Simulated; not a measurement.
# GeO₂ (triplet): PBE, BLYP, r2SCAN, PBE0, B3LYP over vertical spin and charge gaps and displaced geometries, cc-pVDZ, part 2 of 3

Gaussian basis; cc-pVDZ, all electrons in the functionals. Earlier steps stand in the parts before.

### 14 r2SCAN, charge 1, doublet

The input, in.yaml:

```yaml
crystal:
  periodic: [false, false, false]
  atoms:
    - {symbol: Ge, position_ang: [0.000000, -0.045686, 0.670336]}
    - {symbol: O, position_ang: [0.000000, 0.594971, -1.077299]}
    - {symbol: O, position_ang: [0.000000, -0.387547, -1.966143]}
basis:
  gaussian: {orbitals: cc-pVDZ}
total_charge: 1
magnetization: {spin_polarized: true, initial_magnetization: 1}
hamiltonian: {xc: {name: r2SCAN}}
```

Launch:

```bash
$ dft run in.yaml --threads 1 --pin off --events-out ev --progress --plain --max-ram 2393MiB
```

What it wrote, shortened:

```text
Functional definition: r2SCAN
  name "r2SCAN"
  cite "Furness, Kaplan, Ning, Perdew & Sun, J. Phys. Chem. Lett. 11, 8208 (2020) doi:10.1021/acs.jpclett.0c02405"
  cite "Furness, Kaplan, Ning, Perdew & Sun, J. Phys. Chem. Lett. 11, 9248 (2020) doi:10.1021/acs.jpclett.0c03077"
  parent r2scan
[...]
645 factors; their error is unknown
[...]
mean field -60596.66961641 eV, -2226.8865345051 hartree, gradient 7.2e-6 eV, S^2 0.779825; 11 other end points of the search recorded, 0 dependent functions left out
reference -60596.66962446 eV, -2226.8865348009 hartree; 24, 23 occupied and 31, 32 virtual orbitals, 645 factors
Total energy: -60596.66962446 eV, -2226.8865348009 hartree
```

Wall time 34 s (1 thread of Arm Neoverse V1, shared host).

From the report: ⟨S²⟩ of the determinant 0.780 (pure doublet: 0.75).

From charge 0, triplet: +776.3 kJ/mol.

### 15 r2SCAN, charge 1, quartet

in.yaml, as its differences from that of step 14:

```diff
@@ -9,3 +9,3 @@
 total_charge: 1
-magnetization: {spin_polarized: true, initial_magnetization: 1}
+magnetization: {spin_polarized: true, initial_magnetization: 3}
 hamiltonian: {xc: {name: r2SCAN}}
```

Same command.

What it wrote, shortened:

```text
Functional definition: r2SCAN
  name "r2SCAN"
  cite "Furness, Kaplan, Ning, Perdew & Sun, J. Phys. Chem. Lett. 11, 8208 (2020) doi:10.1021/acs.jpclett.0c02405"
  cite "Furness, Kaplan, Ning, Perdew & Sun, J. Phys. Chem. Lett. 11, 9248 (2020) doi:10.1021/acs.jpclett.0c03077"
  parent r2scan
[...]
645 factors; their error is unknown
[...]
mean field -60595.32873573 eV, -2226.8372580489 hartree, gradient 1.5e-5 eV, S^2 3.763072; 4 other end points of the search recorded, 0 dependent functions left out
reference -60595.32874416 eV, -2226.8372583590 hartree; 25, 22 occupied and 30, 33 virtual orbitals, 645 factors
Total energy: -60595.32874416 eV, -2226.8372583590 hartree
```

Wall time 11 s (1 thread of Arm Neoverse V1, shared host).

From the report: ⟨S²⟩ of the determinant 3.763 (pure quartet: 3.75).

From charge 0, triplet: +905.6 kJ/mol.

### 16 r2SCAN, displaced geometry v1

The input, in.yaml:

```yaml
crystal:
  periodic: [false, false, false]
  atoms:
    - {symbol: Ge, position_ang: [-0.007079, -0.049818, 0.680263]}
    - {symbol: O, position_ang: [-0.007912, 0.574696, -1.078525]}
    - {symbol: O, position_ang: [0.040052, -0.348512, -2.009983]}
basis:
  gaussian: {orbitals: cc-pVDZ}
magnetization: {spin_polarized: true, initial_magnetization: 2}
hamiltonian: {xc: {name: r2SCAN}}
```

Same command.

What it wrote, shortened:

```text
Functional definition: r2SCAN
  name "r2SCAN"
  cite "Furness, Kaplan, Ning, Perdew & Sun, J. Phys. Chem. Lett. 11, 8208 (2020) doi:10.1021/acs.jpclett.0c02405"
  cite "Furness, Kaplan, Ning, Perdew & Sun, J. Phys. Chem. Lett. 11, 9248 (2020) doi:10.1021/acs.jpclett.0c03077"
  parent r2scan
[...]
645 factors; their error is unknown
[...]
mean field -60604.70054956 eV, -2227.1816658550 hartree, gradient 5.7e-6 eV, S^2 2.009012; 12 other end points of the search recorded, 0 dependent functions left out
reference -60604.70055776 eV, -2227.1816661561 hartree; 25, 23 occupied and 30, 32 virtual orbitals, 645 factors
Total energy: -60604.70055776 eV, -2227.1816661561 hartree
```

Run time: 28 s. Hardware: 1 thread of Arm Neoverse V1, shared host.

From the report: ⟨S²⟩ of the determinant 2.009 (pure triplet: 2.00).

From charge 0, triplet: +1.4 kJ/mol.

### 17 r2SCAN, displaced geometry v2

The input, in.yaml:

```yaml
crystal:
  periodic: [false, false, false]
  atoms:
    - {symbol: Ge, position_ang: [0.038704, -0.043289, 0.668042]}
    - {symbol: O, position_ang: [-0.126171, 0.605741, -1.068000]}
    - {symbol: O, position_ang: [-0.049550, -0.409200, -1.965024]}
basis:
  gaussian: {orbitals: cc-pVDZ}
magnetization: {spin_polarized: true, initial_magnetization: 2}
hamiltonian: {xc: {name: r2SCAN}}
output: {forces: true}
```

Launched as before.

What it wrote:

```text
Functional definition: r2SCAN
  name "r2SCAN"
  cite "Furness, Kaplan, Ning, Perdew & Sun, J. Phys. Chem. Lett. 11, 8208 (2020) doi:10.1021/acs.jpclett.0c02405"
  cite "Furness, Kaplan, Ning, Perdew & Sun, J. Phys. Chem. Lett. 11, 9248 (2020) doi:10.1021/acs.jpclett.0c03077"
  parent r2scan
  parameter k0 = 0.174
  parameter k1 = 0.065
  parameter a1 = 4.9479
  exchange = r2scan_x(k0 = k0, k1 = k1, a1 = a1)
  correlation = r2scan_c
645 factors; their error is unknown
mean field evaluation 1: about -60602.7927 eV, gradient 2.0e1 eV
mean field evaluation 2: about -60563.9103 eV, gradient 7.2e1 eV
mean field evaluation 4: about -60604.3513 eV, gradient 9.2e0 eV
mean field evaluation 8: about -60604.7525 eV, gradient 4.9e-2 eV
mean field evaluation 16: about -60604.7255 eV, gradient 5.4e-5 eV
mean field evaluation 32: about -60604.5649 eV, gradient 4.7e-5 eV
mean field evaluation 64: about -60603.9839 eV, gradient 6.5e-1 eV
mean field -60604.72552407 eV, -2227.1825836512 hartree, gradient 5.5e-6 eV, S^2 2.008988; 12 other end points of the search recorded, 0 dependent functions left out
the calculation of the forces begins
reference -60604.72553227 eV, -2227.1825839526 hartree; 25, 23 occupied and 30, 32 virtual orbitals, 645 factors
Total energy: -60604.72553227 eV, -2227.1825839526 hartree
Atom 0 at     0.038704    -0.043289     0.668042 Å, force     0.033494    -0.132128     0.352003 eV/Å
Atom 1 at    -0.126171     0.605741    -1.068000 Å, force    -0.025192     0.021556    -0.450635 eV/Å
Atom 2 at    -0.049550    -0.409200    -1.965024 Å, force    -0.008302     0.110572     0.098633 eV/Å
Dipole moment:     0.028865    -0.044260     0.469614 e Å
```

It took 26 s on 1 thread of Arm Neoverse V1, shared host.

From the report: ⟨S²⟩ of the determinant 2.009 (pure triplet: 2.00).

From charge 0, triplet: -1.0 kJ/mol.

### 18 PBE0, charge 0, triplet

The input, in.yaml:

```yaml
crystal:
  periodic: [false, false, false]
  atoms:
    - {symbol: Ge, position_ang: [0.000000, -0.045686, 0.670336]}
    - {symbol: O, position_ang: [0.000000, 0.594971, -1.077299]}
    - {symbol: O, position_ang: [0.000000, -0.387547, -1.966143]}
basis:
  gaussian: {orbitals: cc-pVDZ}
magnetization: {spin_polarized: true, initial_magnetization: 2}
hamiltonian: {xc: {name: PBE0}}
output: {forces: true, orbitals: {seedname: orbitals}}
```

Same command.

What it wrote:

```text
Functional definition: PBE0
  name "PBE0"
  cite "Adamo & Barone, J. Chem. Phys. 110, 6158 (1999) doi:10.1063/1.478522"
  cite "Perdew, Burke & Ernzerhof, Phys. Rev. Lett. 77, 3865 (1996) doi:10.1103/PhysRevLett.77.3865"
  parent pbe
  parameter a = 0.25
  parameter kappa = 0.804
  parameter beta = 0.06672455060314922
  exchange = (1 - a)*pbe_x(kappa = kappa, mu = beta*pi^2/3) + a*exact_x
  correlation = pbe_c(beta = beta)
592 factors; integrals over basis functions are off by at most 7.9e-4 eV
mean field evaluation 1: about -60593.8209 eV, gradient 1.9e1 eV
mean field evaluation 2: about -60588.2983 eV, gradient 3.8e1 eV
mean field evaluation 4: about -60595.4866 eV, gradient 1.2e0 eV
mean field evaluation 8: about -60595.5657 eV, gradient 8.1e-2 eV
mean field evaluation 16: about -60595.5658 eV, gradient 2.6e-4 eV
mean field evaluation 32: about -60595.5658 eV, gradient 5.7e-7 eV
mean field -60595.56575372 eV, -2226.8459682995 hartree, gradient 4.1e-7 eV, S^2 2.006557; 2 other end points of the search recorded, 0 dependent functions left out
the calculation of the forces begins
reference -60595.56577295 eV, -2226.8459690061 hartree; 25, 23 occupied and 30, 32 virtual orbitals, 592 factors
Total energy: -60595.56577295 eV, -2226.8459690061 hartree
Atom 0 at     0.000000    -0.045686     0.670336 Å, force     0.000000    -0.138680     0.344296 eV/Å
Atom 1 at     0.000000     0.594971    -1.077299 Å, force    -0.000000     0.246563    -0.268871 eV/Å
Atom 2 at     0.000000    -0.387547    -1.966143 Å, force     0.000000    -0.107883    -0.075425 eV/Å
Dipole moment:    -0.000000    -0.049765     0.513227 e Å
```

It took 7 s on 1 thread of Arm Neoverse V1, shared host.

From the report: ⟨S²⟩ of the determinant 2.007 (pure triplet: 2.00).

### 19 PBE0, charge 0, singlet

in.yaml, as its differences from that of step 18:

```diff
@@ -8,4 +8,4 @@
   gaussian: {orbitals: cc-pVDZ}
-magnetization: {spin_polarized: true, initial_magnetization: 2}
+magnetization: {spin_polarized: true, initial_magnetization: 0}
 hamiltonian: {xc: {name: PBE0}}
-output: {forces: true, orbitals: {seedname: orbitals}}
+output: {orbitals: {seedname: orbitals}}
```

Same command.

What it wrote, shortened:

```text
Functional definition: PBE0
  name "PBE0"
  cite "Adamo & Barone, J. Chem. Phys. 110, 6158 (1999) doi:10.1063/1.478522"
  cite "Perdew, Burke & Ernzerhof, Phys. Rev. Lett. 77, 3865 (1996) doi:10.1103/PhysRevLett.77.3865"
  parent pbe
[...]
592 factors; integrals over basis functions are off by at most 7.9e-4 eV
[...]
mean field -60595.58320531 eV, -2226.8466096337 hartree, gradient 2.1e-6 eV, S^2 0.814554; 14 other end points of the search recorded, 0 dependent functions left out
reference -60595.58322414 eV, -2226.8466103258 hartree; 24, 24 occupied and 31, 31 virtual orbitals, 592 factors
Total energy: -60595.58322414 eV, -2226.8466103258 hartree
```

Wall time 20 s (1 thread of Arm Neoverse V1, shared host).

From the report: ⟨S²⟩ of the determinant 0.815 (pure singlet: 0.00). The determinant is far from a pure spin state, so its energy mixes those of several spin states (harmless only where they are near-degenerate, as at dissociation).

From charge 0, triplet: -1.7 kJ/mol.

### 20 PBE0, charge 0, quintet

in.yaml, as its differences from that of step 19:

```diff
@@ -8,3 +8,3 @@
   gaussian: {orbitals: cc-pVDZ}
-magnetization: {spin_polarized: true, initial_magnetization: 0}
+magnetization: {spin_polarized: true, initial_magnetization: 4}
 hamiltonian: {xc: {name: PBE0}}
```

Same command.

What it wrote, shortened:

```text
Functional definition: PBE0
  name "PBE0"
  cite "Adamo & Barone, J. Chem. Phys. 110, 6158 (1999) doi:10.1063/1.478522"
  cite "Perdew, Burke & Ernzerhof, Phys. Rev. Lett. 77, 3865 (1996) doi:10.1103/PhysRevLett.77.3865"
  parent pbe
[...]
593 factors; integrals over basis functions are off by at most 7.8e-4 eV
[...]
mean field -60593.22511453 eV, -2226.7599513959 hartree, gradient 2.9e-5 eV, S^2 6.009209; 0 other end points of the search recorded, 0 dependent functions left out
reference -60593.22513472 eV, -2226.7599521378 hartree; 26, 22 occupied and 29, 33 virtual orbitals, 593 factors
Total energy: -60593.22513472 eV, -2226.7599521378 hartree
```

Run time: 2.4 s. Hardware: 1 thread of Arm Neoverse V1, shared host.

From the report: ⟨S²⟩ of the determinant 6.009 (pure quintet: 6.00).

From charge 0, triplet: +225.8 kJ/mol.

### 21 PBE0, charge 1, doublet

in.yaml, as its differences from that of step 20:

```diff
@@ -8,3 +8,4 @@
   gaussian: {orbitals: cc-pVDZ}
-magnetization: {spin_polarized: true, initial_magnetization: 4}
+total_charge: 1
+magnetization: {spin_polarized: true, initial_magnetization: 1}
 hamiltonian: {xc: {name: PBE0}}
```

Same command.

What it wrote, shortened:

```text
Functional definition: PBE0
  name "PBE0"
  cite "Adamo & Barone, J. Chem. Phys. 110, 6158 (1999) doi:10.1063/1.478522"
  cite "Perdew, Burke & Ernzerhof, Phys. Rev. Lett. 77, 3865 (1996) doi:10.1103/PhysRevLett.77.3865"
  parent pbe
[...]
590 factors; integrals over basis functions are off by at most 7.9e-4 eV
[...]
mean field -60587.57734548 eV, -2226.5523997114 hartree, gradient 2.7e-6 eV, S^2 0.757137; 4 other end points of the search recorded, 0 dependent functions left out
reference -60587.57736312 eV, -2226.5524003599 hartree; 24, 23 occupied and 31, 32 virtual orbitals, 590 factors
Total energy: -60587.57736312 eV, -2226.5524003599 hartree
```

It took 8.5 s on 1 thread of Arm Neoverse V1, shared host.

From the report: ⟨S²⟩ of the determinant 0.757 (pure doublet: 0.75).

From charge 0, triplet: +770.8 kJ/mol.

### 22 PBE0, charge 1, quartet

in.yaml, as its differences from that of step 21:

```diff
@@ -9,3 +9,3 @@
 total_charge: 1
-magnetization: {spin_polarized: true, initial_magnetization: 1}
+magnetization: {spin_polarized: true, initial_magnetization: 3}
 hamiltonian: {xc: {name: PBE0}}
```

Same command.

What it wrote, shortened:

```text
Functional definition: PBE0
  name "PBE0"
  cite "Adamo & Barone, J. Chem. Phys. 110, 6158 (1999) doi:10.1063/1.478522"
  cite "Perdew, Burke & Ernzerhof, Phys. Rev. Lett. 77, 3865 (1996) doi:10.1103/PhysRevLett.77.3865"
  parent pbe
[...]
591 factors; integrals over basis functions are off by at most 7.9e-4 eV
[...]
mean field -60586.06617961 eV, -2226.4968653901 hartree, gradient 1.3e-5 eV, S^2 3.761132; 1 other end points of the search recorded, 0 dependent functions left out
reference -60586.06619932 eV, -2226.4968661142 hartree; 25, 22 occupied and 30, 33 virtual orbitals, 591 factors
Total energy: -60586.06619932 eV, -2226.4968661142 hartree
```

Run time: 2.9 s. Hardware: 1 thread of Arm Neoverse V1, shared host.

From the report: ⟨S²⟩ of the determinant 3.761 (pure quartet: 3.75).

From charge 0, triplet: +916.6 kJ/mol.

### 23 PBE0, displaced geometry v1

The input, in.yaml:

```yaml
crystal:
  periodic: [false, false, false]
  atoms:
    - {symbol: Ge, position_ang: [-0.007079, -0.049818, 0.680263]}
    - {symbol: O, position_ang: [-0.007912, 0.574696, -1.078525]}
    - {symbol: O, position_ang: [0.040052, -0.348512, -2.009983]}
basis:
  gaussian: {orbitals: cc-pVDZ}
magnetization: {spin_polarized: true, initial_magnetization: 2}
hamiltonian: {xc: {name: PBE0}}
output: {orbitals: {seedname: orbitals}}
```

The command is unchanged.

What it wrote, shortened:

```text
Functional definition: PBE0
  name "PBE0"
  cite "Adamo & Barone, J. Chem. Phys. 110, 6158 (1999) doi:10.1063/1.478522"
  cite "Perdew, Burke & Ernzerhof, Phys. Rev. Lett. 77, 3865 (1996) doi:10.1103/PhysRevLett.77.3865"
  parent pbe
[...]
592 factors; integrals over basis functions are off by at most 7.5e-4 eV
[...]
mean field -60595.55747294 eV, -2226.8456639863 hartree, gradient 1.7e-6 eV, S^2 2.006530; 2 other end points of the search recorded, 0 dependent functions left out
reference -60595.55749222 eV, -2226.8456646951 hartree; 25, 23 occupied and 30, 32 virtual orbitals, 592 factors
Total energy: -60595.55749222 eV, -2226.8456646951 hartree
```

It took 5.5 s on 1 thread of Arm Neoverse V1, shared host.

From the report: ⟨S²⟩ of the determinant 2.007 (pure triplet: 2.00).

From charge 0, triplet: +0.8 kJ/mol.

Orbitals, density, ELF and potential are computed afterwards from the orbital file.

Frontier orbitals at PBE0/cc-pVDZ (alpha spin), with the share of their density that lies nearest to each atom:

| orbital | energy (eV) | lies on |
| --- | --- | --- |
| HOMO | -5.55 | Ge1 89 % |
| LUMO | -3.14 | Ge1 84 %; O2 13 % |

ELF in a plane through or near 3 of the atoms.

Ten even steps from '0' (0.00) to '9' (0.97):
```
0000000000000000000000000000
0000000000000000000000000000
0000000000000000001121000000
0000000000122100002577531000
0000000001356520002789864100
0000000001578852004899986300
0000000001589973115899998510
0000001111588675224679998620
0000146875464467212226998630
0000157998676686136734798620
0000147992265564155553687420
0000136872374222245643686310
0000012689995103432226775200
0000001478984004766678873100
0000000246762005899999862000
0000000023320016999999741000
0000000000000026999997520000
0000000000000025677763100000
0000000000000001233321000000
0000000000000000000000000000
```
The map spans 8.1 Å across and 6.3 Å up, centred on the molecule. Atoms in the plane (x, y in Å): Ge1 (1.5, -0.2), O2 (-0.2, 0.5), O3 (-1.2, -0.3).

On the surface of density 0.002 e/bohr³ the electrostatic potential runs from -1.32 V near O3 to 2.46 V near Ge1.

The spin density lies nearest to Ge1 47 %; O3 39 %; O2 14 %.

(Continued in part 3 of 3.)
